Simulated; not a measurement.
# MgO2: which structure is lowest, part 2 of 3

Aim: relax 2 candidate structures of MgO2 by the same steps and rank them by energy.

DFT r2SCAN, scalar-relativistic, plane waves, PAW. Earlier steps stand in the parts before.

### Step 4. Full relaxation (candidate A)

input.yaml reads:

```yaml
crystal:
  lattice:
    - [1.5789561221, 0.9116107421, 3.4593913814]
    - [-1.5789561221, 0.9116107421, 3.4593913814]
    - [0.0, -1.8232214843, 3.4593913814]
  atoms:
    - { symbol: Mg, position: [0.0, 0.0, 0.0] }
    - { symbol: O, position: [0.4290871499, 0.4290871499, 0.4290871499] }
    - { symbol: O, position: [0.5709128501, 0.5709128501, 0.5709128501] }
basis:
  ecutwfc: 500
kpoints:
  mp_grid: { grid: [12, 12, 12] }
hamiltonian:
  xc: r2scan
scf:
  occupations: { method: gaussian, width: 0.02 }
output:
  forces: true
  stress: true
  eigenvalues: true
relax:
  adjacent_minimum: "off"
  f_tol: 0.01
  max_steps: 80
  cell: { stress_tol: 0.05 }
```

The run is started by

```
$ dft run input.yaml --threads 1 --pin off --max-ram 3072MiB --backend cpu --events-out ev --progress --plain --runs-dir out
```

Standard output:

```text
Warning: RAYON_NUM_THREADS=1 ignored (pool sized by the plan → 1); use --threads N
Engine: dft, aarch64-unknown-linux-gnu
Pseudopotentials: kind: paw
Pseudopotential: Mg, paw, valence charge 10, recommended cutoff 500 eV (meta_gga), Mg.paw
Pseudopotential: O, paw, valence charge 6, recommended cutoff 500 eV (meta_gga), O.paw
Functional definition: r2SCAN
  parameter k0 = 0.174
  parameter k1 = 0.065
  parameter a1 = 4.9479
  exchange = r2scan_x(k0 = k0, k1 = k1, a1 = a1)
  correlation = r2scan_c
Crystal: 3 atoms, lattice volume = 29.877 Å³
Basis set: ecut = 500 eV, 763 PW (Γ), exchange–correlation on 120×120×120 points (64 copies of the dense FFT grid, shifted against one another)
Bands: 15, of which v1, the nominal top of the filled ones, is band 11 counted from 1 (10 counted from 0)
Symmetry: 12 space group operations
Space group: R-3m (ITA 166), of the structure as read, at distance tolerance 3.1e-5 Å
k-points: 189 of 1728
Non-local potential: Mg, projectors of the file, l = 0: 3, l = 1: 2, l = 2: 1
Non-local potential: O, projectors of the file, l = 0: 2, l = 1: 2, l = 2: 1
PAW form: soft (Blöchl's): semilocal exchange-correlation on the pseudo side does not see the compensation charge
PAW frozen core: Mg, regenerated for the run's functional (the file was generated under x = pbe(κ = 0.804, μ = 0.2195149727645171), c = pbe(β = 0.06672455060314922))
PAW frozen core: O, regenerated for the run's functional (the file was generated under x = pbe(κ = 0.804, μ = 0.2195149727645171), c = pbe(β = 0.06672455060314922))
PAW one-centre angular grid: Mg, 302 points (default); XC on 224 Gauss nodes
PAW one-centre angular grid: O, 302 points (default); XC on 160 Gauss nodes
Initial density: superposition of atomic densities (neutral atoms: chi_scale 0, normalization atom), corrected by the library's trained network
Initial wavefunctions: pseudopotential atomic-orbital guess
Functional: x = r2scan, c = r2scan; τ floored in thin density (d = 2e-4 eV/Å³)
SCF iter   1: F=—  HF=-3063.648257 eV  |F-HF|=—  |Δ(HF+E_count)|=         —  Δρ=1.08e-2  dr2=1.10e-2  dr2_τ=1.41e-1  ethr=1.77e-3  ⟨swp⟩=6.3  Hψ=15569  notcnv=0
preconditioner: auto → none  [insulator: Δε(μ)=3.136 eV  Ē_g=17.979 eV  σ=0.020 eV  W_gap=1.00  n_scr=8 (ndim 8)  ℏωp=25.4 eV  f_vac=0.036  D(μ)=0.00/eV (n_scr^D=0)  ε∞_Penn≈3.0]
SCF iter   2: F=—  HF=-3063.726270 eV  |F-HF|=—  |Δ(HF+E_count)|=   7.80e-2  Δρ=5.10e-3  dr2=2.60e-3  dr2_τ=2.30e-4  ethr=5.02e-5  ⟨swp⟩=3.0  Hψ=7764  notcnv=0
SCF iter   3: F=—  HF=-3063.726721 eV  |F-HF|=—  |Δ(HF+E_count)|=   4.50e-4  Δρ=1.36e-3  dr2=3.16e-4  dr2_τ=3.89e-5  ethr=1.18e-5  ⟨swp⟩=2.1  Hψ=4687  notcnv=0
SCF iter   4: F=—  HF=-3063.726634 eV  |F-HF|=—  |Δ(HF+E_count)|=   8.63e-5  Δρ=3.05e-4  dr2=1.28e-5  dr2_τ=4.59e-6  ethr=1.44e-6  ⟨swp⟩=2.0  Hψ=4416  notcnv=0
SCF iter   5: F=—  HF=-3063.726637 eV  |F-HF|=—  |Δ(HF+E_count)|=   2.48e-6  Δρ=5.78e-5  dr2=2.49e-7  dr2_τ=5.91e-8  ethr=5.84e-8  ⟨swp⟩=2.0  Hψ=4045  notcnv=0
SCF iter   6: F=-3063.726637 eV  HF=-3063.726637 eV  |F-HF|=1.25e-9  |Δ(HF+E_count)|=   4.23e-7  Δρ=9.81e-6  dr2=1.17e-8  dr2_τ=1.86e-9  ethr=4.55e-10  ⟨swp⟩=5.2  Hψ=12834  notcnv=0
SCF 1 converged in 6 iterations: F = -3063.726637 eV  dr2 = 1.17e-8
relax step   1: F+E_penalty+E_count = -3063.72663732 eV  Δ(F+E_penalty+E_count) = +0.000e0 eV  max|allowed force component| = 8.167e-3 eV/Å  Δτ_max = 0.0000 Å  P = +0.063 GPa  Ω = 29.877 Å³  (6 SCF iters, dr2 threshold 1.00e-7 eV, accepted)
Crystal: 3 atoms, lattice volume = 29.880 Å³
Initial density: handed on by an earlier stage of this run
Initial wavefunctions: those handed on with the density
iter 1 solved again at ethr=5.06e-8 eV; its pass at ethr=3.10e-3 eV (dr2=1.11e-5 eV) is discarded
SCF iter   1: F=—  HF=-3063.726624 eV  |F-HF|=—  |Δ(HF+E_count)|=         —  Δρ=3.57e-4  dr2=1.19e-5  dr2_τ=2.73e-5  ethr=5.06e-8  ⟨swp⟩=2.0  Hψ=17316  notcnv=0
preconditioner: auto → none  [insulator: Δε(μ)=3.158 eV  Ē_g=17.886 eV  σ=0.020 eV  W_gap=1.00  n_scr=8 (ndim 8)  ℏωp=25.4 eV  f_vac=0.043  D(μ)=0.00/eV (n_scr^D=0)  ε∞_Penn≈3.0]
SCF iter   2: F=—  HF=-3063.726640 eV  |F-HF|=—  |Δ(HF+E_count)|=   1.56e-5  Δρ=1.54e-4  dr2=1.20e-6  dr2_τ=2.50e-7  ethr=5.06e-8  ⟨swp⟩=2.0  Hψ=3961  notcnv=0
SCF iter   3: F=-3063.726641 eV  HF=-3063.726641 eV  |F-HF|=8.82e-8  |Δ(HF+E_count)|=   9.35e-7  Δρ=4.13e-5  dr2=1.00e-7  dr2_τ=3.06e-8  ethr=1.02e-9  ⟨swp⟩=5.2  Hψ=12396  notcnv=0
SCF 2 converged in 3 iterations: F = -3063.726641 eV  dr2 = 1.00e-7
relax step   2: F+E_penalty+E_count = -3063.72664113 eV  Δ(F+E_penalty+E_count) = -3.811e-6 eV  max|allowed force component| = 3.341e-3 eV/Å  Δτ_max = 0.0005 Å  P = -0.005 GPa  Ω = 29.880 Å³  energy of the carried Pulay correction = -1.546e-5 eV  (3 SCF iters, dr2 threshold 2.24e-7 eV, accepted)
Initial wavefunctions: pseudopotential atomic-orbital guess (no wavefunctions were taken with the density)
iter 1 solved again at ethr=2.77e-8 eV; its pass at ethr=3.10e-3 eV (dr2=6.10e-6 eV) is discarded
SCF iter   1: F=—  HF=-3063.726655 eV  |F-HF|=—  |Δ(HF+E_count)|=         —  Δρ=4.00e-5  dr2=9.82e-8  dr2_τ=2.75e-8  ethr=2.77e-8  ⟨swp⟩=4.4  Hψ=23695  notcnv=0
preconditioner: auto → none  [insulator: Δε(μ)=3.158 eV  Ē_g=17.887 eV  σ=0.020 eV  W_gap=1.00  n_scr=8 (ndim 8)  ℏωp=25.4 eV  f_vac=0.043  D(μ)=0.00/eV (n_scr^D=0)  ε∞_Penn≈3.0]
SCF iter   2: F=—  HF=-3063.726656 eV  |F-HF|=—  |Δ(HF+E_count)|=   2.65e-7  Δρ=2.07e-5  dr2=1.93e-8  dr2_τ=6.08e-9  ethr=4.47e-10  ⟨swp⟩=2.0  Hψ=4098  notcnv=0
SCF iter   3: F=—  HF=-3063.726656 eV  |F-HF|=—  |Δ(HF+E_count)|=   2.81e-8  Δρ=6.64e-6  dr2=4.04e-9  dr2_τ=1.00e-9  ethr=8.76e-11  ⟨swp⟩=2.0  Hψ=3987  notcnv=0
SCF iter   4: F=-3063.726656 eV  HF=-3063.726656 eV  |F-HF|=1.46e-11  |Δ(HF+E_count)|=   2.14e-9  Δρ=5.28e-7  dr2=2.01e-11  dr2_τ=4.23e-12  ethr=1.00e-12  ⟨swp⟩=5.2  Hψ=14850  notcnv=0
SCF 3 converged in 4 iterations: F = -3063.726656 eV  dr2 = 2.01e-11
relax step   3: F+E_penalty+E_count = -3063.72665570 eV  Δ(F+E_penalty+E_count) = -1.458e-5 eV  max|allowed force component| = 3.254e-3 eV/Å  Δτ_max = 0.0000 Å  P = -0.006 GPa  Ω = 29.880 Å³  stress off target by 4.43e-2 GPa  SCF on the basis re-selected at this cell (its energy is not comparable with the rows above)  (4 SCF iters)
basis re-selected at this cell: Δ(F+E_penalty+E_count) = -1.458e-5 eV, ΔP = -0.000 GPa vs the last step (what re-selecting the basis moved, of the pressure what is left beyond the Pulay correction that the steps carried, after the strain that the cell walked since its last selection, with what the two solves' SCF thresholds leave and, on support functions, any second-order correction that the steps lacked; it is no measure of the basis error at this ecutwfc). This SCF's stress stands 4.43e-2 GPa from its target on what of the cell is left free (relax.cell.stress_tol is 5.00e-2 GPa) and its largest allowed force component is 3.25e-3 eV/Å (relax.f_tol is 1.00e-2 eV/Å): within both
SCF converged after 4 iterations
Free energy (F): -3063.726656 eV
Harris-Foulkes:  -3063.726656 eV  (|F-HF|=1.46e-11)
Internal energy: -3063.726656 eV  (E = F + TS)
E sigma→0 (E₀):  -3063.726656 eV
Fermi energy:    8.054212 eV
--- Per-component energies (eV) ---
  E_band       = -369.812382
  E_kinetic    = 429.234972
  E_local      = -2116.020395  (includes V_loc(G=0)·N_el)
  E_nonlocal   = 191.040745
  E_hartree    = 738.551466
  E_xc         = -174.387516
  E_vxc        = -251.956728  (∫ρ·V_xc dr)
  E_paw        = -615.419283  (= ΣΔE_a)
  E_vpaw       = -115.766078  (= ΣTr[D̂ρ^β])
  E_aug_tail   = 0.002015  (compensation charges beyond the density's cutoff)
  E_vtau       = 16.550127  (kinetic-family band-sum trace: ∫τ·v_τ [+ j·A + Jᵃ·Aᵃ] dr)
  E_ewald      = -1516.638570
  E_core_change = -0.090090  (= ΣΔE_core)
  E_smearing   = -0.000000  (= −TS)
  E_closure    = 0.000000  (closes the sum)
  Σ components = -3063.726656   (vs F -3063.726656, Δ=0.00e0)
--- Forces (eV/Å), atoms counted from 1 ---
  atom   1  Mg     0.00000000    -0.00000000    -0.00000000
  atom   2  O      0.00000000     0.00000000    -0.00325411
  atom   3  O     -0.00000000    -0.00000000     0.00325411
  max |Σ_I F_I| component: 4.63e-18 eV/Å
--- Stress (GPa, compression-positive) ---
        0.013297       0.000000      -0.000000
        0.000000       0.013297       0.000000
       -0.000000       0.000000      -0.044272
  P = ⅓ Tr σ = -0.0059 GPa (-0.059 kbar)
--- Band table (eV; the first three rows and the last of 189) ---
  k-point 0: bands = ["-69.5599", "-34.6840", "-34.6550", "-34.6550", "-16.1679", "-8.9997", "-1.3957", "2.8869", "2.8869", "5.6106", "5.6106", "11.9936", "12.3315", "19.9412", "21.8633"]
  k-point 1: bands = ["-69.5597", "-34.6836", "-34.6578", "-34.6555", "-16.1329", "-9.0207", "-1.3427", "2.6852", "2.8606", "5.5582", "5.5796", "12.1148", "12.4877", "19.9663", "21.7526"]
  k-point 2: bands = ["-69.5592", "-34.6825", "-34.6653", "-34.6571", "-16.0358", "-9.0783", "-1.1971", "2.1676", "2.7897", "5.4374", "5.4958", "12.1420", "13.1651", "19.9944", "20.5704"]
  k-point 188: bands = ["-69.5598", "-34.6889", "-34.6550", "-34.6550", "-15.6304", "-10.7007", "1.4614", "2.3339", "2.3339", "6.4749", "6.4749", "9.6334", "12.2806", "17.3318", "22.0765"]
--- Relaxed structure (2 steps of the walk, 2 accepted, 1 SCFs on fresh bases) ---
  F+E_penalty+E_count = -3063.72665570 eV   max|allowed force component| = 3.254e-3 eV/Å   (the final SCF, on the basis selected at the relaxed cell)
  cell:  # Å, volume = 29.8797 Å³
    - [1.5783156618039518, 0.9112409721920317, 3.4625658867883513]
    - [-1.5783156618039518, 0.9112409721920317, 3.4625658867883513]
    - [-1.2098875476533551e-34, -1.8224819444341096, 3.462565886775181]
  atoms:
    - { symbol: Mg, position: [6.964630177546561e-21, 6.964630177546561e-21, 6.964630177499785e-21] }
    - { symbol: O, position: [0.4291351254144679, 0.4291351254144679, 0.4291351254144679] }
    - { symbol: O, position: [0.5708648745855321, 0.5708648745855321, 0.5708648745855321] }
```

Run time: 33 s. Hardware: 1 thread of Arm Neoverse V1, shared host; peak memory 0.5 GiB.

The steps of the relaxation:

```
step  energy from step 1 (eV/cell)  largest force component (eV/Å)  pressure (GPa)  volume (Å³)
   1                        0.0000                          0.0082            0.06        29.88
   2                        0.0000                          0.0033           -0.01        29.88
   3                        0.0000                          0.0033           -0.01        29.88
```

Step 1 is the start. Step 3 repeats the geometry before it on a plane-wave basis chosen anew for that cell, so its energy need not be comparable with the rows above.

Lengths and angles in the start's conventional setting:

|  | before | after | change |
| --- | --- | --- | --- |
| a (Å) | 3.158 | 3.157 | 0.0 % |
| b (Å) | 3.158 | 3.157 | 0.0 % |
| c (Å) | 10.378 | 10.388 | +0.1 % |
| volume (Å³/atom) | 9.96 | 9.96 | 0.0 % |
| shortest distance (Å) | 1.472 | 1.472 | 0.0 % |
| space group (0.01 Å) | R-3m | R-3m | same |

The run keeps the 12 symmetry operations of the start, so it could not have lowered the symmetry.

### Step 5. Changed: mp_grid.grid [8, 8, 8], mp_grid.shift [0.5, 0.5, 0.5]

input.yaml reads:

```yaml
crystal:
  lattice:
    - [1.5783156618, 0.9112409722, 3.4625658868]
    - [-1.5783156618, 0.9112409722, 3.4625658868]
    - [0.0, -1.8224819444, 3.4625658868]
  atoms:
    - { symbol: Mg, position: [0.0, 0.0, 0.0] }
    - { symbol: O, position: [0.4291351254, 0.4291351254, 0.4291351254] }
    - { symbol: O, position: [0.5708648746, 0.5708648746, 0.5708648746] }
basis:
  ecutwfc: 500
kpoints:
  mp_grid: { grid: [8, 8, 8], shift: [0.5, 0.5, 0.5] }
hamiltonian:
  xc: r2scan
scf:
  occupations: { method: gaussian, width: 0.02 }
output:
  forces: true
  eigenvalues: true
  stress: true
```

The run is started by

```
$ dft run input.yaml --threads 1 --pin off --max-ram 3072MiB --backend cpu --events-out ev --progress --plain --runs-dir out
```

Standard output, shortened:

```text
Warning: RAYON_NUM_THREADS=1 ignored (pool sized by the plan → 1); use --threads N
[...]
[... 4 set-up lines as earlier in the session ...]
[...]
Crystal: 3 atoms, lattice volume = 29.880 Å³
[...]
  atom   3  O      0.00000000     0.00000000     0.00323274
[...]
--- Stress (GPa, compression-positive) ---
        0.013492       0.000000       0.000000
        0.000000       0.013492      -0.000000
        0.000000      -0.000000      -0.044356
  P = ⅓ Tr σ = -0.0058 GPa (-0.058 kbar)
--- Band table (eV; the first three rows and the last of 60) ---
  k-point 0: bands = ["-69.5600", "-34.6844", "-34.6551", "-34.6551", "-16.1506", "-9.0734", "-1.2883", "2.8601", "2.8601", "5.6489", "5.6489", "11.6956", "12.6095", "19.4217", "22.4426"]
[...]
```

Wall time 4.4 s (1 thread of Arm Neoverse V1, shared host); peak memory 0.4 GiB.

```csv
run,ending,energy change,pressure (GPa),gap (eV),force (eV/Å),cycles,time
step 4,converged,0,0.0,3.16,0.00,-,33 s
variant,converged,0.0 meV/atom,0.0,3.26,0.00,6,4.4 s
```

Changing the k-point mesh moves the energy by 0.0 meV/atom, and the gap on the mesh goes from 3.16 to 3.26 eV. Sampling errors of the energy have no fixed sign. A gap read on a mesh depends on which points the mesh holds, and a coarse mesh shifts the density too.

### Step 6. Candidate B: structure listed in a database for this formula (Pa-3, No. 205)

The structure is cubic, space group Pa-3 (No. 205). The conventional cell has a = 4.829 Å, b = 4.829 Å, c = 4.829 Å, α = 90.00°, β = 90.00°, γ = 90.00°. Mg (site symmetry -3) has 6 O at 2.07 Å as nearest neighbours. Around O (site symmetry 3) lie 1 O at 1.50 Å and 3 Mg at 2.07 Å.

```cif
data_structure
_symmetry_space_group_name_H-M 'P 1'
_symmetry_Int_Tables_number 1
_cell_length_a 4.8286
_cell_length_b 4.8286
_cell_length_c 4.8286
_cell_angle_alpha 90.000
_cell_angle_beta 90.000
_cell_angle_gamma 90.000
_cell_volume 112.58
loop_
_atom_site_label
_atom_site_type_symbol
_atom_site_fract_x
_atom_site_fract_y
_atom_site_fract_z
_atom_site_occupancy
Mg1 Mg 0.00000 0.50000 0.50000 1
Mg2 Mg 0.50000 0.50000 0.00000 1
Mg3 Mg 0.50000 0.00000 0.50000 1
Mg4 Mg 0.00000 0.00000 0.00000 1
O1 O 0.41058 0.08942 0.91058 1
O2 O 0.08942 0.91058 0.41058 1
O3 O 0.91058 0.41058 0.08942 1
O4 O 0.58942 0.58942 0.58942 1
O5 O 0.41058 0.41058 0.41058 1
O6 O 0.08942 0.58942 0.91058 1
O7 O 0.91058 0.08942 0.58942 1
O8 O 0.58942 0.91058 0.08942 1
```

### Step 7. Quick check of gap, pressure and forces (candidate B)

input.yaml reads:

```yaml
crystal:
  lattice:
    - [4.82861247, 0.0, 0.0]
    - [0.0, 4.82861247, 0.0]
    - [0.0, 0.0, 4.82861247]
  atoms:
    - { symbol: Mg, position: [0.0, 0.5, 0.5] }
    - { symbol: Mg, position: [0.5, 0.5, 0.0] }
    - { symbol: Mg, position: [0.5, 0.0, 0.5] }
    - { symbol: Mg, position: [0.0, 0.0, 0.0] }
    - { symbol: O, position: [0.41057556, 0.08942444, 0.91057556] }
    - { symbol: O, position: [0.08942444, 0.91057556, 0.41057556] }
    - { symbol: O, position: [0.91057556, 0.41057556, 0.08942444] }
    - { symbol: O, position: [0.58942444, 0.58942444, 0.58942444] }
    - { symbol: O, position: [0.41057556, 0.41057556, 0.41057556] }
    - { symbol: O, position: [0.08942444, 0.58942444, 0.91057556] }
    - { symbol: O, position: [0.91057556, 0.08942444, 0.58942444] }
    - { symbol: O, position: [0.58942444, 0.91057556, 0.08942444] }
basis:
  ecutwfc: 500
kpoints:
  mp_grid: { grid: [4, 4, 4] }
hamiltonian:
  xc: r2scan
scf:
  occupations: { method: gaussian, width: 0.1 }
  lower_state_search: "off"
output:
  forces: true
  stress: true
  eigenvalues: true
```

The run is started by

```
$ dft run input.yaml --threads 1 --pin off --max-ram 3072MiB --backend cpu --events-out ev --progress --plain --runs-dir out
```

Standard output, shortened:

```text
Warning: RAYON_NUM_THREADS=1 ignored (pool sized by the plan → 1); use --threads N
[...]
[... 4 set-up lines as earlier in the session ...]
[...]
Crystal: 12 atoms, lattice volume = 112.582 Å³
[...]
  atom   5  O      0.12129961    -0.12129961     0.12129961
  atom   6  O     -0.12129961     0.12129961     0.12129961
  atom   7  O      0.12129961     0.12129961    -0.12129961
  atom   8  O     -0.12129961    -0.12129961    -0.12129961
[...]
--- Stress (GPa, compression-positive) ---
        0.157245       0.000000       0.000000
        0.000000       0.157245       0.000000
        0.000000       0.000000       0.157245
  P = ⅓ Tr σ = 0.1572 GPa (1.572 kbar)
--- Band table (eV; the first three rows and the last of 11) ---
[...]
```

Run time: 10 s. Hardware: 1 thread of Arm Neoverse V1, shared host; peak memory 0.56 GiB.

Read-out: pressure 0.2 GPa, largest force 0.21 eV/Å, gap on this mesh 4.63 eV. The gap decides the next run's mesh: 6×6×6 points and a smearing of 0.02 eV.

[end of part 2 of 3]
